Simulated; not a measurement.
**RuRh: the effect of functional**

RuRh:

```xyz
2
Lattice="2.6912 0.0000 0.0000 -1.3456 2.3307 0.0000 0.0000 0.0000 4.2695" Properties=species:S:1:pos:R:3 pbc="T T T"
Rh    1.3456    0.7769    0.0000
Ru    0.0000    0.0000    2.1348
```

The cell comes from a database or a generator and needn't be the stable form of this composition.

The cell isn't the ideal one: volume scaled by 0.98.

Alike in all runs:

```yaml
Program: an electronic-structure code
Task: single point
Potentials_or_basis: all-electron LAPW, scalar-relativistic
Basis_error_allowed: 0.001 eV/atom
k_mesh: 11 × 11 × 6
Occupations: fermi-dirac, width 0.05 eV
Spin: no spin polarisation
```

Problem. One run gave: pressure -5.8 GPa. Which functional did it use?
A. PBEsol
B. LDA
C. r2SCAN

Solution. B.

```csv
functional,cutoff,pressure (GPa)
LDA,285 eV (chosen from the basis error),-5.8
PBEsol,286 eV (chosen from the basis error),0.4
r2SCAN,286 eV (chosen from the basis error),5.0
```

Wall times with 2 atoms in the input: PBEsol single point, 41 s; LDA single point, 57 s; r2SCAN single point, 58 s. They ran on one thread of Intel Xeon at 2.7 GHz. This isn't a like-for-like benchmark. The hosts were shared, and the program was a development build.
